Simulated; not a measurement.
# BGeH5+ (doublet): one geometry, many settings

Aim: run BGeH5+ (doublet) at one geometry under a spread of methods and options, and see what each costs and gives.

The runs use an electronic-structure code, Gaussian basis; the settings change from run to run.

21 further runs of the same task are left out: 7 that didn't finish, 14 set aside as unsound or not needed. Runs told in other sessions of the task aren't counted.

## (1) What is computed

The geometry is a PBE0/def2-TZVP stationary point (not a proven minimum) of the parent state, kept for this charge and spin. No spin-orbit coupling is included. The filled d shell of Ge may be among the frozen orbitals whatever the setting's name suggests.

7 atoms, charge 1, spin multiplicity 2.

Atoms are counted from 1 here; the program's logs count them from 0.

Bond lengths: Ge1–B2 2.205 Å, Ge1–H3 1.535 Å, Ge1–H4 1.535 Å, Ge1–H5 1.537 Å, B2–H6 1.202 Å, B2–H7 1.202 Å. Angles: B2–Ge1–H3 104.9°, B2–Ge1–H4 104.9°, B2–Ge1–H5 109.6°, H3–Ge1–H4 113.2°, H3–Ge1–H5 111.8°, H4–Ge1–H5 111.8°, Ge1–B2–H6 91.6°, Ge1–B2–H7 91.6°, H6–B2–H7 131.7°.

Geometry (Å):

```
Ge   -0.00915    0.00000    0.30559
B     0.13380    0.00000   -1.89516
H     0.70997   -1.28209    0.74924
H     0.70997    1.28209    0.74924
H    -1.48757    0.00000    0.72721
H    -0.35402   -1.09700   -1.96100
H    -0.35402    1.09700   -1.96100
```

## (2) CISD/STO-3G

in.yaml reads:

```yaml
crystal:
  periodic: [false, false, false]
  atoms:
    - {symbol: Ge, position_ang: [-0.009150, 0.000000, 0.305594]}
    - {symbol: B, position_ang: [0.133797, 0.000000, -1.895159]}
    - {symbol: H, position_ang: [0.709968, -1.282092, 0.749236]}
    - {symbol: H, position_ang: [0.709968, 1.282092, 0.749236]}
    - {symbol: H, position_ang: [-1.487565, 0.000000, 0.727212]}
    - {symbol: H, position_ang: [-0.354021, -1.096997, -1.961000]}
    - {symbol: H, position_ang: [-0.354021, 1.096997, -1.961000]}
basis:
  gaussian: {orbitals: STO-3G}
total_charge: 1
magnetization: {spin_polarized: false, initial_magnetization: 1}
correlation: {active_space: {ras: {orbitals: [20, 1, 7], electrons: 41, max_holes: 2, max_particles: 2}, fixed_orbitals: true}}
```

The run is started by

```bash
> dft run in.yaml --threads 1 --pin off --events-out ev --progress --plain --max-ram 2393MiB
```

The program printed:

```text
Functional definition: HF
  name "HF"
  cite "Fock, Z. Phys. 61, 126 (1930) doi:10.1007/BF01340294"
  parent pbe
  exchange = exact_x
  correlation = 0
309 factors; integrals over basis functions are off by at most 1.3e-4 eV
mean field evaluation 1: about -56562.5449 eV, gradient 1.3e1 eV
mean field evaluation 2: about -56562.5493 eV, gradient 1.3e1 eV
mean field evaluation 4: about -56563.5912 eV, gradient 9.9e-1 eV
mean field evaluation 8: about -56563.6050 eV, gradient 9.8e-3 eV
mean field -56563.60498188 eV, -2078.6741428955 hartree, gradient 1.7e-6 eV, S^2 0.750000; 0 other end points of the search recorded, 0 dependent functions left out
reference -56563.60498188 eV, -2078.6741428955 hartree; 21, 20 occupied and 7, 8 virtual orbitals, 309 factors
state -56566.33973494 eV, -2078.7746432169 hartree
Total energy: -56566.33973494 eV, -2078.7746432169 hartree
```

Wall time 1.7 s (1 thread of Arm Neoverse V1, shared host).

From the report: 26,286 determinants.

## (3) BCCD(T)/cc-pVDZ

Changes to in.yaml since step 2:

```diff
@@ -11,5 +11,7 @@
 basis:
-  gaussian: {orbitals: STO-3G}
+  gaussian: {orbitals: cc-pVDZ}
 total_charge: 1
 magnetization: {spin_polarized: false, initial_magnetization: 1}
-correlation: {active_space: {ras: {orbitals: [20, 1, 7], electrons: 41, max_holes: 2, max_particles: 2}, fixed_orbitals: true}}
+hamiltonian: {xc: {name: PBE0}}
+correlation: {method: bccd_t, electrons: outside_noble_gas}
+scf: {lower_state_search: off}
```

Same command.

The program printed, shortened:

```text
Functional definition: PBE0
  name "PBE0"
  cite "Adamo & Barone, J. Chem. Phys. 110, 6158 (1999) doi:10.1063/1.478522"
  cite "Perdew, Burke & Ernzerhof, Phys. Rev. Lett. 77, 3865 (1996) doi:10.1103/PhysRevLett.77.3865"
  parent pbe
[...]
672 factors; integrals over basis functions are off by at most 1.2e-3 eV
[...]
mean field -57254.74866156 eV, -2104.0732046500 hartree, gradient 7.0e-6 eV, S^2 0.750000; 0 other end points of the search recorded, 0 dependent functions left out
15 core orbitals not correlated: weight in the atoms' cores, before any rotation towards them, 0.999 or more for the frozen orbitals, at most 0.000 for the correlated occupied ones
reference -57211.89328525 eV, -2102.4982986187 hartree; 6, 5 occupied and 45, 46 virtual orbitals, 672 factors
second order -4.63802003 eV of doubles, -0.28347118 eV of singles
cycle   1  -5.67668702 eV  change   -7.6e-1 eV  update   6.5e-2
[...]
cycle  12  -5.96392963 eV  change   -1.3e-6 eV  update   1.1e-5
perturbative correction -0.12285294 eV, -0.0045147623 hartree
Total energy: -57217.98006782 eV, -2102.7219837525 hartree
Checks for a lower state left out: stability, starts, cluster_reference, orbital_swaps, neighbouring_geometries, increment
```

Wall time 4.4 s (1 thread of Arm Neoverse V1, shared host).

From the report: correlation -6.0868 eV; largest double amplitude 0.04.

## (4) CISD/cc-pVDZ

Changes to in.yaml since step 3:

```diff
@@ -14,4 +14,3 @@
 magnetization: {spin_polarized: false, initial_magnetization: 1}
-hamiltonian: {xc: {name: PBE0}}
-correlation: {method: bccd_t, electrons: outside_noble_gas}
-scf: {lower_state_search: off}
+correlation: {active_space: {ras: {orbitals: [5, 1, 45], electrons: 11, max_holes: 2, max_particles: 2}, fixed_orbitals: true}}
+accuracy: high
```

The command is unchanged.

The program printed:

```text
Functional definition: HF
  name "HF"
  cite "Fock, Z. Phys. 61, 126 (1930) doi:10.1007/BF01340294"
  parent pbe
  exchange = exact_x
  correlation = 0
1535 factors; integrals over basis functions are off by at most 4.4e-9 eV
mean field evaluation 1: about -57211.3051 eV, gradient 1.2e1 eV
mean field evaluation 2: about -57211.3425 eV, gradient 1.2e1 eV
mean field evaluation 4: about -57212.3588 eV, gradient 9.7e-1 eV
mean field evaluation 8: about -57212.3730 eV, gradient 1.3e-1 eV
mean field evaluation 16: about -57212.3738 eV, gradient 1.7e-8 eV
mean field -57212.37381876 eV, -2102.5159578995 hartree, gradient 1.7e-8 eV, S^2 0.750000; 0 other end points of the search recorded, 0 dependent functions left out
reference -57212.37381876 eV, -2102.5159578995 hartree; 21, 20 occupied and 45, 46 virtual orbitals, 1535 factors
state -57217.59108899 eV, -2102.7076890443 hartree
Total energy: -57217.59108899 eV, -2102.7076890443 hartree
```

Wall time 6.5 s (1 thread of Arm Neoverse V1, shared host).

From the report: 66,380 determinants.

## (5) CCSD(T) on UHF/cc-pVDZ

Changes to in.yaml since step 4:

```diff
@@ -13,4 +13,4 @@
 total_charge: 1
-magnetization: {spin_polarized: false, initial_magnetization: 1}
-correlation: {active_space: {ras: {orbitals: [5, 1, 45], electrons: 11, max_holes: 2, max_particles: 2}, fixed_orbitals: true}}
+magnetization: {spin_polarized: true, initial_magnetization: 1}
+correlation: {method: ccsd_t, electrons: outside_noble_gas}
 accuracy: high
```

Same command.

The program printed, shortened:

```text
Functional definition: HF
  name "HF"
  cite "Fock, Z. Phys. 61, 126 (1930) doi:10.1007/BF01340294"
  parent pbe
[...]
1535 factors; integrals over basis functions are off by at most 4.4e-9 eV
[...]
mean field -57212.45272285 eV, -2102.5188575715 hartree, gradient 2.6e-8 eV, S^2 0.759895; 2 other end points of the search recorded, 0 dependent functions left out
determinant -57212.45272285 eV, -2102.5188575715 hartree, with singles and doubles -57218.02322649 eV, -2102.7235698046 hartree
determinant -57210.42708633 eV, -2102.4444168024 hartree, with singles and doubles -57216.07894975 eV, -2102.6521189522 hartree
determinant -57209.22147487 eV, -2102.4001113983 hartree, with singles and doubles -57215.08343207 eV, -2102.6155343522 hartree
15 core orbitals not correlated: weight in the atoms' cores, before any rotation towards them, 0.999 or more for the frozen orbitals, at most 0.000 for the correlated occupied ones
reference -57212.45272285 eV, -2102.5188575715 hartree; 6, 5 occupied and 45, 46 virtual orbitals, 1535 factors
second order -4.36721006 eV of doubles, -0.00000000 eV of singles
cycle   1  -5.57059466 eV  change   -9.1e-5 eV  update   1.7e-3
[...]
cycle  22  -5.57124923 eV  change   2.9e-10 eV  update  9.0e-10
perturbative correction -0.11645381 eV, -0.0042795986 hartree
Total energy: -57218.14042590 eV, -2102.7278768031 hartree
```

Run time: 14 s. Hardware: 1 thread of Arm Neoverse V1, shared host; peak memory 0.31 GiB.

From the report: ⟨S²⟩ of the determinant 0.760 (pure doublet: 0.75); correlation -5.6877 eV; T1 0.016; largest double amplitude 0.04.

## (6) BCCD(T) on UHF/6-31G*

Changes to in.yaml since step 5:

```diff
@@ -11,6 +11,6 @@
 basis:
-  gaussian: {orbitals: cc-pVDZ}
+  gaussian: {orbitals: "6-31G*"}
 total_charge: 1
 magnetization: {spin_polarized: true, initial_magnetization: 1}
-correlation: {method: ccsd_t, electrons: outside_noble_gas}
-accuracy: high
+correlation: {method: bccd_t, electrons: outside_noble_gas}
+scf: {omitted_lower_state_checks: [cluster_reference]}
```

Launched as before.

The program printed, shortened:

```text
Functional definition: HF
  name "HF"
  cite "Fock, Z. Phys. 61, 126 (1930) doi:10.1007/BF01340294"
  parent pbe
[...]
609 factors; integrals over basis functions are off by at most 8.1e-4 eV
[...]
mean field -57205.31516686 eV, -2102.2565572268 hartree, gradient 1.9e-6 eV, S^2 0.758410; 0 other end points of the search recorded, 0 dependent functions left out
15 core orbitals not correlated: weight in the atoms' cores, before any rotation towards them, 1.000 or more for the frozen orbitals, at most 0.000 for the correlated occupied ones
reference -57205.31516686 eV, -2102.2565572268 hartree; 6, 5 occupied and 39, 40 virtual orbitals, 609 factors
second order -3.59740368 eV of doubles, -0.00000000 eV of singles
cycle   1  -4.33671889 eV  change   -7.4e-1 eV  update   7.1e-2
[...]
cycle  15  -4.65313351 eV  change    5.3e-6 eV  update   3.4e-6
perturbative correction -0.11371771 eV, -0.0041790489 hartree
Total energy: -57210.08201809 eV, -2102.4317357783 hartree
Checks for a lower state left out: cluster_reference
```

Run time: 2.8 s. Hardware: 1 thread of Arm Neoverse V1, shared host.

From the report: ⟨S²⟩ of the determinant 0.758 (pure doublet: 0.75); correlation -4.7669 eV; largest double amplitude 0.03.

## (7) BCCD on ROHF/STO-3G

Changes to in.yaml since step 6:

```diff
@@ -11,6 +11,5 @@
 basis:
-  gaussian: {orbitals: "6-31G*"}
+  gaussian: {orbitals: STO-3G}
 total_charge: 1
-magnetization: {spin_polarized: true, initial_magnetization: 1}
-correlation: {method: bccd_t, electrons: outside_noble_gas}
-scf: {omitted_lower_state_checks: [cluster_reference]}
+magnetization: {spin_polarized: false, initial_magnetization: 1}
+correlation: {method: bccd, electrons: valence}
```

Same command.

The program printed, shortened:

```text
Functional definition: HF
  name "HF"
  cite "Fock, Z. Phys. 61, 126 (1930) doi:10.1007/BF01340294"
  parent pbe
[...]
309 factors; integrals over basis functions are off by at most 1.3e-4 eV
[...]
mean field -56563.60498188 eV, -2078.6741428955 hartree, gradient 1.7e-6 eV, S^2 0.750000; 0 other end points of the search recorded, 0 dependent functions left out
[...]
10 core orbitals not correlated: weight in the atoms' cores, before any rotation towards them, 1.000 or more for the frozen orbitals, at most 0.000 for the correlated occupied ones
reference -56563.60498188 eV, -2078.6741428955 hartree; 11, 10 occupied and 7, 8 virtual orbitals, 309 factors
second order -1.89295657 eV of doubles, -0.02116726 eV of singles
cycle   1  -2.50397896 eV  change   -5.9e-1 eV  update   6.7e-2
[...]
cycle  15  -2.84040280 eV  change   -9.9e-6 eV  update   8.9e-6
Total energy: -56566.44538468 eV, -2078.7785257733 hartree
```

Wall time 0.78 s (1 thread of Arm Neoverse V1, shared host).

From the report: correlation -2.8404 eV; largest double amplitude 0.06.

## (8) CCSD(T) on UHF/def2-mTZVP

Changes to in.yaml since step 7:

```diff
@@ -11,5 +11,5 @@
 basis:
-  gaussian: {orbitals: STO-3G}
+  gaussian: {orbitals: def2-mTZVP}
 total_charge: 1
-magnetization: {spin_polarized: false, initial_magnetization: 1}
-correlation: {method: bccd, electrons: valence}
+magnetization: {spin_polarized: true, initial_magnetization: 1}
+correlation: {method: ccsd_t, electrons: outside_noble_gas, diis_vectors: 12}
```

The command is unchanged.

The program printed, shortened:

```text
Functional definition: HF
  name "HF"
  cite "Fock, Z. Phys. 61, 126 (1930) doi:10.1007/BF01340294"
  parent pbe
[...]
696 factors; integrals over basis functions are off by at most 9.7e-4 eV
[...]
mean field -57213.16208979 eV, -2102.5449263257 hartree, gradient 2.5e-6 eV, S^2 0.758455; 3 other end points of the search recorded, 0 dependent functions left out
determinant -57213.16208979 eV, -2102.5449263257 hartree, with singles and doubles -57217.94236960 eV, -2102.7205983685 hartree
determinant -57211.10718484 eV, -2102.4694099614 hartree, with singles and doubles -57215.97741922 eV, -2102.6483877740 hartree
determinant -57209.89947891 eV, -2102.4250275875 hartree, with singles and doubles -57215.08411203 eV, -2102.6155593403 hartree
15 core orbitals not correlated: weight in the atoms' cores, before any rotation towards them, 0.999 or more for the frozen orbitals, at most 0.000 for the correlated occupied ones
reference -57213.16208979 eV, -2102.5449263257 hartree; 6, 5 occupied and 49, 50 virtual orbitals, 696 factors
second order -3.71738093 eV of doubles, -0.00000000 eV of singles
cycle   1  -4.75016365 eV  change   -2.0e-1 eV  update   2.0e-2
[...]
cycle  12  -4.77505583 eV  change   -3.0e-6 eV  update   8.0e-6
perturbative correction -0.11512448 eV, -0.0042307467 hartree
Total energy: -57218.05227010 eV, -2102.7246371374 hartree
```

It took 6.5 s on 1 thread of Arm Neoverse V1, shared host.

From the report: ⟨S²⟩ of the determinant 0.758 (pure doublet: 0.75); correlation -4.8902 eV; T1 0.019; largest double amplitude 0.03.

## (9) CCSD(T) on ROHF/cc-pVDZ

Changes to in.yaml since step 8:

```diff
@@ -11,5 +11,8 @@
 basis:
-  gaussian: {orbitals: def2-mTZVP}
+  gaussian: {orbitals: cc-pVDZ}
 total_charge: 1
-magnetization: {spin_polarized: true, initial_magnetization: 1}
-correlation: {method: ccsd_t, electrons: outside_noble_gas, diis_vectors: 12}
+magnetization: {spin_polarized: false, initial_magnetization: 1}
+correlation: {method: ccsd_t, electrons: outside_noble_gas}
+accuracy: high
+scf: {lower_state_search: off}
+output: {forces: true}
```

Same command.

The program printed, shortened:

```text
Functional definition: HF
  name "HF"
  cite "Fock, Z. Phys. 61, 126 (1930) doi:10.1007/BF01340294"
  parent pbe
[...]
1535 factors; integrals over basis functions are off by at most 4.4e-9 eV
[...]
mean field -57212.37381876 eV, -2102.5159578995 hartree, gradient 1.7e-8 eV, S^2 0.750000; 0 other end points of the search recorded, 0 dependent functions left out
15 core orbitals not correlated: weight in the atoms' cores, before any rotation towards them, 0.999 or more for the frozen orbitals, at most 0.000 for the correlated occupied ones
reference -57212.37381876 eV, -2102.5159578995 hartree; 6, 5 occupied and 45, 46 virtual orbitals, 1535 factors
second order -4.39883745 eV of doubles, -0.04469093 eV of singles
cycle   1  -5.30322423 eV  change   -8.6e-1 eV  update   7.0e-2
[...]
cycle  29  -5.64794410 eV  change  -5.7e-10 eV  update   1.2e-9
perturbative correction -0.11763800 eV, -0.0043231167 hartree
[...]
Total energy: -57218.13940086 eV, -2102.7278391336 hartree
Atom 0 at    -0.009150     0.000000     0.305594 Å, force     0.633610     0.000000     2.389940 eV/Å
Atom 1 at     0.133797     0.000000    -1.895159 Å, force    -2.552348    -0.000000     0.380249 eV/Å
Atom 2 at     0.709968    -1.282092     0.749236 Å, force     0.060752    -0.138305    -0.286222 eV/Å
Atom 3 at     0.709968     1.282092     0.749236 Å, force     0.060752     0.138305    -0.286222 eV/Å
Atom 4 at    -1.487565     0.000000     0.727212 Å, force    -0.186094     0.000000    -0.614435 eV/Å
Atom 5 at    -0.354021    -1.096997    -1.961000 Å, force     0.991665    -0.464438    -0.791655 eV/Å
Atom 6 at    -0.354021     1.096997    -1.961000 Å, force     0.991665     0.464438    -0.791655 eV/Å
Dipole moment:     0.099278    -0.000000    -0.792932 e Å
Checks for a lower state left out: starts, cluster_reference, orbital_swaps, neighbouring_geometries, increment
```

Wall time 33 s (1 thread of Arm Neoverse V1, shared host); peak memory 0.5 GiB.

From the report: correlation -5.7656 eV; T1 0.021; largest double amplitude 0.04.

## (10) NEVPT2(3,9)/6-31G

Changes to in.yaml since step 9:

```diff
@@ -11,8 +11,5 @@
 basis:
-  gaussian: {orbitals: cc-pVDZ}
+  gaussian: {orbitals: 6-31G, fitting: {mean_field: def2-universal-jkfit}}
 total_charge: 1
 magnetization: {spin_polarized: false, initial_magnetization: 1}
-correlation: {method: ccsd_t, electrons: outside_noble_gas}
-accuracy: high
-scf: {lower_state_search: off}
-output: {forces: true}
+correlation: {method: sc_nevpt2, electrons: outside_noble_gas, active_space: {window: {electrons: 3, orbitals: 9}, states: [{multiplicity: 2, weights: [1, 0.5, 0.5, 0.5]}], root: 0}}
```

The command is unchanged.

The program printed, shortened:

```text
Functional definition: HF
  name "HF"
  cite "Fock, Z. Phys. 61, 126 (1930) doi:10.1007/BF01340294"
  parent pbe
[...]
431 factors; integrals over basis functions are off by at most 7.9e-2 eV
[...]
mean field -57203.12804380 eV, -2102.1761819368 hartree, gradient 1.2e-6 eV, S^2 0.750000; 0 other end points of the search recorded, 0 dependent functions left out
reference -57203.12804380 eV, -2102.1761819368 hartree; 21, 20 occupied and 27, 28 virtual orbitals, 431 factors
state -57203.50287453 eV, -2102.1899567119 hartree
state -57201.43902231 eV, -2102.1141115420 hartree
state -57200.07439083 eV, -2102.0639622601 hartree
state -57197.70997269 eV, -2101.9770714961 hartree
state -57203.50287453 eV, -2102.1899567119 hartree; corrected -57205.84689519 eV, -2102.2760978825 hartree
state -57201.43902231 eV, -2102.1141115420 hartree; corrected -57203.83297538 eV, -2102.2020876947 hartree
state -57200.07439083 eV, -2102.0639622601 hartree; corrected -57202.63149275 eV, -2102.1579340222 hartree
state -57197.70997269 eV, -2101.9770714961 hartree; corrected -57200.35654302 eV, -2102.0743311619 hartree
Total energy: -57205.84689519 eV, -2102.2760978825 hartree
```

It took 9.5 s on 1 thread of Arm Neoverse V1, shared host.

From the report: 324 determinants; active occupations (of the averaged states) 1.57, 0.97, 0.40, 0.03, 0.02, 0.00, 0.00, 0.00, 0.00.

## (11) The runs in one table

Where basis and cores are those of an earlier UCCSDT(Q)/cc-pVDZ run (-57218.1749 eV), and the records show the same count of frozen orbitals and kind of state, the miss against it is given; a blank cell means that this couldn't be shown.

| level | correlated | functions | energy (eV) | from UCCSDT(Q) (meV) | time |
| --- | --- | --- | --- | --- | --- |
| CISD/STO-3G | all | 28 | -56566.3397 |  | 1.7 s |
| BCCD(T)/cc-pVDZ (on PBE0 orbitals) | outside noble gas | 66 | -57217.9801 | 194.8 | 4.4 s |
| CISD/cc-pVDZ | outside noble gas | 66 | -57217.5911 | 583.8 | 6.5 s |
| CCSD(T) on UHF/cc-pVDZ | outside noble gas | 66 | -57218.1404 | 34.4 | 14 s |
| BCCD(T) on UHF/6-31G* | outside noble gas | 60 | -57210.0820 |  | 2.8 s |
| BCCD on ROHF/STO-3G | valence | 28 | -56566.4454 |  | 0.78 s |
| CCSD(T) on UHF/def2-mTZVP | outside noble gas | 70 | -57218.0523 |  | 6.5 s |
| CCSD(T) on ROHF/cc-pVDZ | outside noble gas | 66 | -57218.1394 | 35.5 | 33 s |
| NEVPT2(3,9)/6-31G (lowest root of an average) | outside noble gas | 48 | -57205.8469 |  | 9.5 s |

## (12) Results

| quantity | value |
| --- | --- |
| runs | 9 |
| quickest | BCCD on ROHF/STO-3G, 0.78 s |
| slowest | CCSD(T) on ROHF/cc-pVDZ, 33 s |

Total energies in different bases, with other cores or another treatment of relativity can't be set against each other. «valence» and «outside noble gas» are the program's key words; the logs give how many orbitals each freezes, and for Ga to Kr the 3d shell needn't follow the word's plain sense. CCSD(T) on ROHF/cc-pVDZ took 42 times as long as BCCD on ROHF/STO-3G; the jobs differ in more than the method. Among the correlated runs with a miss given, it spans +34 to +584 meV. Cores frozen from Kohn-Sham orbitals shift the total energy.
